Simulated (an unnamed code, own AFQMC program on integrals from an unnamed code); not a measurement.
# GeNH (singlet): quantum Monte Carlo beside coupled cluster at distance Ge1–N2 = 1.999 Å, cc-pVDZ, part 2 of 2

unnamed code, Gaussian basis, and an in-house AFQMC program on its integrals; all values are calculated; cc-pVDZ, frozen cores. The steps go on from the part before.

**13. Phaseless AFQMC, CISD trial on RHF (settings varied)**

It reads the integrals that the CCSD(T) run on this determinant wrote.

Launch:

```
afqmc ham --method phaseless --trial cisd --walkers 20 --populations 1 --least-time 40 --time-step 0.01 --steps-per-block 10 --equilibration-blocks 100 --max-blocks 400 --target-error 0.00076 --factor-cut 1e-05 --seed 1202 --release-times 0.3,0.6,0.9,1.2 --release-step 0.1 --release-every 10 --taylor-order 6
```

Output:

```text
orbitals 31  electrons 5 5  factors 228 of 509
reference energy -2130.24957955 Eh
CCSD correlation -0.29762468 Eh in 12 cycles, weight of the determinant in the CISD state 0.8049
energy of the start -2130.547204 Eh
 block  time / (1/Eh)  mean weight  energy / Eh
     1     0.100  0.9998  -2130.543695
     2     0.200  0.9905  -2130.541710
     3     0.300  0.9953  -2130.541791
     4     0.400  1.0054  -2130.544124
     5     0.500  1.0061  -2130.545552
     6     0.600  1.0000  -2130.549265
     7     0.700  0.9998  -2130.553214
     8     0.800  0.9947  -2130.555851
     9     0.900  0.9994  -2130.561587
    10     1.000  1.0011  -2130.572742
    13     1.300  1.0040  -2130.565435
    25     2.500  0.9953  -2130.558960
    37     3.700  0.9871  -2130.563190
    49     4.900  1.0040  -2130.545035
    61     6.100  0.9993  -2130.582433
    73     7.300  0.9959  -2130.547795
    85     8.500  0.9989  -2130.584936
    97     9.700  0.9918  -2130.620320
   109    10.900  0.9916  -2130.552254
   121    12.100  1.0006  -2130.579613
   133    13.300  1.0011  -2130.580355
   145    14.500  0.9984  -2130.554405
   157    15.700  0.9982  -2130.566040
   169    16.900  0.9994  -2130.590558
   181    18.100  1.0010  -2130.583112
   193    19.300  1.0034  -2130.548553
   205    20.500  1.0039  -2130.564282
   217    21.700  1.0021  -2130.548751
   229    22.900  0.9959  -2130.552330
   241    24.100  1.0027  -2130.560389
   253    25.300  1.0017  -2130.562461
   265    26.500  0.9998  -2130.560392
   277    27.700  0.9909  -2130.556246
   289    28.900  0.9926  -2130.579172
   301    30.100  0.9933  -2130.548546
   313    31.300  0.9987  -2130.592598
   325    32.500  1.0021  -2130.577517
   337    33.700  1.0006  -2130.564266
   349    34.900  1.0020  -2130.544334
   361    36.100  0.9942  -2130.555303
   373    37.300  0.9965  -2130.618424
   385    38.500  0.9938  -2130.580163
   397    39.700  1.0024  -2130.609469
   409    40.900  1.0122  -2130.578430
   421    42.100  1.0005  -2130.549543
   433    43.300  1.0055  -2130.565196
   445    44.500  0.9952  -2130.560753
   457    45.700  0.9953  -2130.553439
   469    46.900  1.0070  -2130.565986
   481    48.100  0.9976  -2130.577107
   493    49.300  1.0067  -2130.579353
blocks merged  error / Eh  count
     1  0.001083  400
     2  0.001407  200
     4  0.001836  100
     8  0.002366  50
    16  0.003013  25
    32  0.003808  12
released: time / (1/Eh)  energy / Eh  error  mean overlap
  0.30  -2130.571942  0.002679  0.9797
  0.60  -2130.574368  0.004387  0.9924
  0.90  -2130.576054  0.004499  0.9766
  1.20  -2130.578298  0.003684  0.9845
energy -2130.568791 +/- 0.003013 Eh
```

Energy -57975.7303 ± 0.0820 eV. The run doesn't count as converged. Caveats: constraint bias not in the error; error not settled; error above the target. The error still grows with block length (0.0644 to 0.1036 eV), so the bar may be too small.

**14. Phaseless AFQMC, first-order trial on RHF (settings varied)**

It reads the integrals that the CCSD(T) run on this determinant wrote.

Launch:

```
afqmc ham --method phaseless --trial mp1 --walkers 160 --populations 1 --least-time 40 --time-step 0.01 --steps-per-block 50 --equilibration-blocks 20 --max-blocks 80 --target-error 0.00076 --factor-cut 1e-05 --seed 2515 --taylor-order 8
```

Output:

```text
orbitals 31  electrons 5 5  factors 228 of 509
reference energy -2130.24957955 Eh
CCSD correlation -0.29762468 Eh in 12 cycles, weight of the determinant in the CISD state 0.8049
energy of the start -2130.555749 Eh
 block  time / (1/Eh)  mean weight  energy / Eh
     1     0.500  1.0007  -2130.539907
     2     1.000  1.0004  -2130.554872
     3     1.500  1.0005  -2130.554862
     4     2.000  1.0017  -2130.561390
     5     2.500  1.0012  -2130.566236
     6     3.000  0.9997  -2130.563475
     7     3.500  0.9988  -2130.575704
     8     4.000  1.0012  -2130.579486
     9     4.500  1.0002  -2130.577025
    10     5.000  0.9996  -2130.571967
    11     5.500  1.0026  -2130.573272
    13     6.500  0.9987  -2130.577347
    15     7.500  0.9987  -2130.563932
    17     8.500  1.0013  -2130.559101
    19     9.500  0.9997  -2130.548939
    21    10.500  1.0019  -2130.570107
    23    11.500  1.0021  -2130.574536
    25    12.500  0.9978  -2130.561044
    27    13.500  0.9996  -2130.584845
    29    14.500  1.0014  -2130.584154
    31    15.500  1.0017  -2130.573065
    33    16.500  0.9985  -2130.564012
    35    17.500  1.0009  -2130.563450
    37    18.500  0.9972  -2130.586204
    39    19.500  0.9978  -2130.586110
    41    20.500  0.9984  -2130.584808
    43    21.500  1.0008  -2130.566221
    45    22.500  0.9984  -2130.588715
    47    23.500  0.9981  -2130.555773
    49    24.500  0.9987  -2130.573358
    51    25.500  0.9994  -2130.566274
    53    26.500  1.0006  -2130.554386
    55    27.500  1.0024  -2130.567377
    57    28.500  1.0017  -2130.575005
    59    29.500  1.0001  -2130.573578
    61    30.500  1.0014  -2130.573861
    63    31.500  1.0015  -2130.581956
    65    32.500  0.9982  -2130.582331
    67    33.500  1.0006  -2130.562469
    69    34.500  0.9967  -2130.555237
    71    35.500  1.0004  -2130.567014
    73    36.500  1.0002  -2130.570559
    75    37.500  1.0010  -2130.583886
    77    38.500  0.9982  -2130.579398
    79    39.500  1.0015  -2130.581521
    81    40.500  0.9992  -2130.575092
    83    41.500  1.0016  -2130.573547
    85    42.500  0.9996  -2130.569377
    87    43.500  1.0011  -2130.564964
    89    44.500  0.9973  -2130.566542
    91    45.500  1.0016  -2130.560475
    93    46.500  1.0011  -2130.578855
    95    47.500  0.9975  -2130.588922
    97    48.500  0.9969  -2130.568626
    99    49.500  0.9964  -2130.568833
blocks merged  error / Eh  count
     1  0.001170  80
     2  0.001250  40
     4  0.001381  20
     8  0.001236  10
energy -2130.574641 +/- 0.001381 Eh
```

Energy -57975.8895 ± 0.0376 eV. Caveats: constraint bias not in the error; error above the target.

**15. UHF**

The input, in.yaml:

```yaml
crystal:
  periodic: [false, false, false]
  atoms:
    - {symbol: Ge, position_ang: [0.000000, 0.000000, 1.666894]}
    - {symbol: N, position_ang: [0.000000, 0.000000, -0.332106]}
    - {symbol: H, position_ang: [0.000000, 0.000000, -1.334787]}
basis:
  gaussian: {orbitals: cc-pVDZ}
magnetization: {spin_polarized: true, initial_magnetization: 0}
hamiltonian: {xc: hf}
output: {orbitals: {seedname: orbitals}}
```

Launch:

```
dft run in.yaml --threads 1 --pin off --events-out ev --progress --plain --max-ram 1382MiB
```

Output, shortened:

```text
Functional definition: HF
  name "HF"
  cite "Fock, Z. Phys. 61, 126 (1930) doi:10.1007/BF01340294"
  parent pbe
[...]
509 factors; integrals over basis functions are off by at most 1.4e-3 eV
[...]
mean field -57968.43702932 eV, -2130.3007684095 hartree, gradient 2.6e-5 eV, S^2 1.402903; 5 other end points of the search recorded, 0 dependent functions left out
reference -57968.43702932 eV, -2130.3007684095 hartree; 20, 20 occupied and 26, 26 virtual orbitals, 509 factors
Total energy: -57968.43702932 eV, -2130.3007684095 hartree
```

It took 3.8 s on 1 thread of Arm Neoverse N1, shared host.

From the report: ⟨S²⟩ of the determinant 1.403 (pure singlet: 0.00). The determinant is far from a pure spin state, so its energy mixes those of several spin states (harmless only where they are near-degenerate, as at dissociation).

**16. CCSD(T) on UHF**

in.yaml: that of step 15 with these lines changed.

```diff
@@ -9,3 +9,2 @@
 magnetization: {spin_polarized: true, initial_magnetization: 0}
-hamiltonian: {xc: hf}
-output: {orbitals: {seedname: orbitals}}
+correlation: {method: ccsd_t, electrons: outside_noble_gas, hamiltonian_folder: ham}
```

Same command.

Output, shortened:

```text
Functional definition: HF
  name "HF"
  cite "Fock, Z. Phys. 61, 126 (1930) doi:10.1007/BF01340294"
  parent pbe
[...]
509 factors; integrals over basis functions are off by at most 1.4e-3 eV
[...]
mean field -57968.43702932 eV, -2130.3007684095 hartree, gradient 2.7e-6 eV, S^2 1.402903; 15 other end points of the search recorded, 0 dependent functions left out
determinant -57968.43702932 eV, -2130.3007684095 hartree, with singles and doubles -57975.08889700 eV, -2130.5452200381 hartree
determinant -57967.13218415 eV, -2130.2528162339 hartree, with singles and doubles -57973.06444168 eV, -2130.4708226772 hartree
determinant -57965.09315827 eV, -2130.1778834151 hartree, with singles and doubles -57969.96386775 eV, -2130.3568786872 hartree
determinant -57967.04410955 eV, -2130.2495795524 hartree, with singles and doubles -57975.14762320 eV, -2130.5473781860 hartree
15 core orbitals not correlated: weight in the atoms' cores, before any rotation towards them, 0.998 or more for the frozen orbitals, at most 0.001 for the correlated occupied ones
reference -57968.43702932 eV, -2130.3007684095 hartree; 5, 5 occupied and 26, 26 virtual orbitals, 509 factors
second order -5.15508482 eV of doubles, -0.00000000 eV of singles
cycle   1  -6.65540585 eV  change   -3.5e-3 eV  update   1.5e-2
[...]
cycle  12  -6.75714399 eV  change    6.5e-6 eV  update   4.1e-6
perturbative correction -0.38726895 eV, -0.0142318713 hartree
WARN: the results are in doubt because among natural orbitals full CI differs from the method by -0.143 eV
Total energy: -57975.58144225 eV, -2130.5633207421 hartree
In doubt: among natural orbitals full CI differs from the method by -0.143 eV
```

Wall time 26 s (1 thread of Arm Neoverse N1, shared host).

From the report: ⟨S²⟩ of the determinant 1.403 (pure singlet: 0.00); correlation -7.1444 eV; T1 0.127; largest double amplitude 0.15. The determinant is far from a pure spin state, so its energy mixes those of several spin states (harmless only where they are near-degenerate, as at dissociation). Mind the lines of doubt at the end of the log.

This run also writes the integrals to the folder ham.

**17. CCSDT(Q) on UHF**

in.yaml: that of step 16 with these lines changed.

```diff
@@ -9,2 +9,2 @@
 magnetization: {spin_polarized: true, initial_magnetization: 0}
-correlation: {method: ccsd_t, electrons: outside_noble_gas, hamiltonian_folder: ham}
+correlation: {method: ccsdt_q, electrons: outside_noble_gas}
```

Launched as before.

Output, shortened:

```text
Functional definition: HF
  name "HF"
  cite "Fock, Z. Phys. 61, 126 (1930) doi:10.1007/BF01340294"
  parent pbe
[...]
861 factors; integrals over basis functions are off by at most 1.7e-7 eV
[...]
mean field -57968.43712391 eV, -2130.3007718857 hartree, gradient 2.3e-6 eV, S^2 1.402893; 15 other end points of the search recorded, 0 dependent functions left out
determinant -57968.43712391 eV, -2130.3007718857 hartree, with singles and doubles -57975.08899072 eV, -2130.5452234823 hartree
determinant -57967.13229659 eV, -2130.2528203660 hartree, with singles and doubles -57973.06454526 eV, -2130.4708264839 hartree
determinant -57965.09327310 eV, -2130.1778876351 hartree, with singles and doubles -57969.96388368 eV, -2130.3568792724 hartree
determinant -57967.04423099 eV, -2130.2495840150 hartree, with singles and doubles -57975.14771879 eV, -2130.5473816991 hartree
15 core orbitals not correlated: weight in the atoms' cores, before any rotation towards them, 0.998 or more for the frozen orbitals, at most 0.001 for the correlated occupied ones
reference -57968.43712391 eV, -2130.3007718857 hartree; 5, 5 occupied and 26, 26 virtual orbitals, 861 factors
second order -5.15509638 eV of doubles, -0.00000000 eV of singles
cycle   1  -5.61438857 eV  change   -4.6e-1 eV  update   1.5e-1
[...]
cycle  27  -7.32269959 eV  change   -4.9e-7 eV  update   1.6e-7
perturbative correction -0.14329879 eV, -0.0052661336 hartree
Total energy: -57975.90312229 eV, -2130.5751422656 hartree
```

It took 48 s on 1 thread of Arm Neoverse N1, shared host.

From the report: ⟨S²⟩ of the determinant 1.403 (pure singlet: 0.00); correlation -7.4660 eV; T1 0.152; largest double amplitude 0.23. The determinant is far from a pure spin state, so its energy mixes those of several spin states (harmless only where they are near-degenerate, as at dissociation).

**18. Phaseless AFQMC, single-determinant trial on UHF**

It reads the integrals that the CCSD(T) run on this determinant wrote.

Launch:

```
afqmc ham --method phaseless --trial hf --walkers 200 --populations 1 --least-time 40 --time-step 0.005 --steps-per-block 20 --equilibration-blocks 112 --max-blocks 600 --target-error 0.00114 --factor-cut 1e-05 --start spin_pure --seed 7454 --taylor-order 6
```

Output:

```text
orbitals 31  electrons 5 5  factors 228 of 509
reference energy -2130.30076841 Eh
CCSD correlation -0.24832015 Eh in 16 cycles, weight of the determinant in the CISD state 0.6076
energy of the start -2130.318670 Eh
 block  time / (1/Eh)  mean weight  energy / Eh
     1     0.100  0.9987  -2130.375441
     2     0.200  1.0008  -2130.420022
     3     0.300  1.0019  -2130.443343
     4     0.400  1.0024  -2130.462656
     5     0.500  1.0016  -2130.484400
     6     0.600  1.0004  -2130.492785
     7     0.700  1.0014  -2130.513276
     8     0.800  1.0015  -2130.534997
     9     0.900  0.9991  -2130.524508
    10     1.000  1.0014  -2130.536619
    18     1.800  0.9995  -2130.559857
    35     3.500  1.0014  -2130.558340
    52     5.200  1.0000  -2130.560289
    69     6.900  1.0006  -2130.572937
    86     8.600  0.9980  -2130.574604
   103    10.300  0.9988  -2130.556741
   120    12.000  1.0003  -2130.537179
   137    13.700  1.0007  -2130.543038
   154    15.400  0.9960  -2130.567321
   171    17.100  1.0000  -2130.556197
   188    18.800  1.0003  -2130.575190
   205    20.500  0.9988  -2130.591190
   222    22.200  0.9998  -2130.566243
   239    23.900  1.0017  -2130.571019
   256    25.600  0.9987  -2130.586990
   273    27.300  0.9996  -2130.547193
   290    29.000  0.9998  -2130.574668
   307    30.700  0.9981  -2130.565807
   324    32.400  1.0005  -2130.578920
   341    34.100  1.0000  -2130.555211
   358    35.800  1.0014  -2130.556415
   375    37.500  1.0000  -2130.549478
   392    39.200  1.0005  -2130.593379
   409    40.900  0.9994  -2130.579843
   426    42.600  0.9985  -2130.536247
   443    44.300  1.0002  -2130.563715
   460    46.000  1.0007  -2130.603728
   477    47.700  0.9994  -2130.551114
   494    49.400  0.9996  -2130.570334
   511    51.100  1.0000  -2130.576817
   528    52.800  1.0004  -2130.570865
   545    54.500  1.0003  -2130.577608
   562    56.200  1.0010  -2130.561167
   579    57.900  1.0005  -2130.589875
   596    59.600  1.0004  -2130.551034
   613    61.300  0.9998  -2130.558584
   630    63.000  0.9992  -2130.534848
   647    64.700  0.9993  -2130.572802
   664    66.400  0.9996  -2130.556526
   681    68.100  1.0006  -2130.588326
blocks merged  error / Eh  count
     1  0.000864  574
     2  0.001160  287
     4  0.001551  143
     8  0.001945  71
    16  0.002349  35
    32  0.002677  17
    64  0.002853  8
energy -2130.567040 +/- 0.002677 Eh
```

Energy -57975.6827 ± 0.0728 eV. Caveats: constraint bias not in the error; error above the target; large difference.

**19. Phaseless AFQMC, CISD trial on UHF (settings varied)**

It reads the integrals that the CCSD(T) run on this determinant wrote.

Launch:

```
afqmc ham --method phaseless --trial cisd --walkers 20 --populations 1 --least-time 40 --time-step 0.01 --steps-per-block 10 --equilibration-blocks 100 --max-blocks 400 --target-error 0.00076 --factor-cut 1e-05 --start spin_pure --seed 1202 --release-times 0.3,0.6,0.9,1.2 --release-step 0.1 --release-every 10 --taylor-order 6
```

Output:

```text
orbitals 31  electrons 5 5  factors 228 of 509
reference energy -2130.30076841 Eh
CCSD correlation -0.24832015 Eh in 16 cycles, weight of the determinant in the CISD state 0.6076
energy of the start -2130.460872 Eh
 block  time / (1/Eh)  mean weight  energy / Eh
     1     0.100  0.9983  -2130.481871
     2     0.200  0.9921  -2130.496916
     3     0.300  0.9963  -2130.502406
     4     0.400  1.0053  -2130.510831
     5     0.500  1.0064  -2130.512502
     6     0.600  1.0000  -2130.529719
     7     0.700  1.0028  -2130.549760
     8     0.800  0.9985  -2130.558374
     9     0.900  1.0060  -2130.558960
    10     1.000  1.0028  -2130.577332
    13     1.300  1.0048  -2130.558369
    25     2.500  0.9933  -2130.559553
    37     3.700  0.9904  -2130.563596
    49     4.900  1.0023  -2130.550949
    61     6.100  0.9969  -2130.594780
    73     7.300  0.9958  -2130.533463
    85     8.500  0.9995  -2130.557348
    97     9.700  0.9957  -2130.574235
   109    10.900  0.9923  -2130.550079
   121    12.100  0.9951  -2130.565149
   133    13.300  0.9959  -2130.568131
   145    14.500  1.0014  -2130.546672
   157    15.700  0.9970  -2130.552165
   169    16.900  0.9975  -2130.580606
   181    18.100  1.0011  -2130.584340
   193    19.300  1.0002  -2130.545859
   205    20.500  1.0009  -2130.549925
   217    21.700  1.0016  -2130.562406
   229    22.900  0.9984  -2130.553180
   241    24.100  1.0015  -2130.556506
   253    25.300  0.9998  -2130.537195
   265    26.500  1.0005  -2130.566166
   277    27.700  0.9972  -2130.569916
   289    28.900  0.9990  -2130.604614
   301    30.100  0.9961  -2130.577473
   313    31.300  1.0002  -2130.565868
   325    32.500  1.0031  -2130.580846
   337    33.700  1.0020  -2130.552387
   349    34.900  1.0062  -2130.552095
   361    36.100  0.9967  -2130.550858
   373    37.300  0.9961  -2130.619328
   385    38.500  0.9926  -2130.594355
   397    39.700  1.0020  -2130.604652
   409    40.900  1.0110  -2130.586263
   421    42.100  1.0031  -2130.555483
   433    43.300  1.0075  -2130.612919
   445    44.500  0.9934  -2130.553721
   457    45.700  0.9958  -2130.556207
   469    46.900  1.0083  -2130.562178
   481    48.100  0.9981  -2130.623153
   493    49.300  1.0107  -2130.573095
blocks merged  error / Eh  count
     1  0.001096  400
     2  0.001466  200
     4  0.001930  100
     8  0.002435  50
    16  0.002974  25
    32  0.003519  12
released: time / (1/Eh)  energy / Eh  error  mean overlap
  0.30  -2130.573746  0.003418  0.9838
  0.60  -2130.571841  0.003587  0.9823
  0.90  -2130.578786  0.004289  0.9783
  1.20  -2130.576332  0.004362  0.9898
energy -2130.570984 +/- 0.002974 Eh
```

Energy -57975.7900 ± 0.0809 eV. The run doesn't count as converged. Caveats: constraint bias not in the error; error above the target; large difference.

**20. All levels side by side**

On the RHF determinant, counted from CCSDT(Q) (a yardstick, not exact):

```csv
level,energy (eV),from CCSDT(Q) (kJ/mol),statistical error (kJ/mol)
HF,-57967.0441,+856.1,
MP2,-57975.3754,+52.3,
CCSD,-57975.1429,+74.7,
CCSD(T),-57975.8203,+9.4,
CCSDT(Q),-57975.9174,0.0,
"Phaseless AFQMC, first-order trial, step 0.01, 160 walkers",-57975.8895,+2.7,3.6
```

On the UHF determinant, counted from CCSDT(Q) (a yardstick, not exact):

```
                                                             level  energy (eV)  from CCSDT(Q) (kJ/mol)  statistical error (kJ/mol)
                                                                HF  -57968.4370                  +720.4
                                                               MP2  -57973.5921                  +223.0
                                                              CCSD  -57975.1942                   +68.4
                                                           CCSD(T)  -57975.5814                   +31.0
                                                          CCSDT(Q)  -57975.9031                     0.0
Phaseless AFQMC, single-determinant trial, step 0.005, 200 walkers  -57975.6827                   +21.3                         7.0
```

The functionals' totals stand on their own zeros and serve differences with other points: PBE -58011.442 eV; r2SCAN -58020.235 eV; PBE0 -58012.349 eV; B3LYP -58022.722 eV; wB97M-V -58017.560 eV; B2PLYP -58008.559 eV.

**21. What came out**

The summary covers parts 1 to 2.

```
                                                      quantity               value
                                  CCSD(T) on RHF from CCSDT(Q)         +9.4 kJ/mol
                                  CCSD(T) on UHF from CCSDT(Q)        +31.0 kJ/mol
Phaseless AFQMC, single-determinant trial on UHF from CCSDT(Q)  +21.3 ± 7.0 kJ/mol
```

Error bars are statistical and leave out the constraint, the time step and what remains of the start.
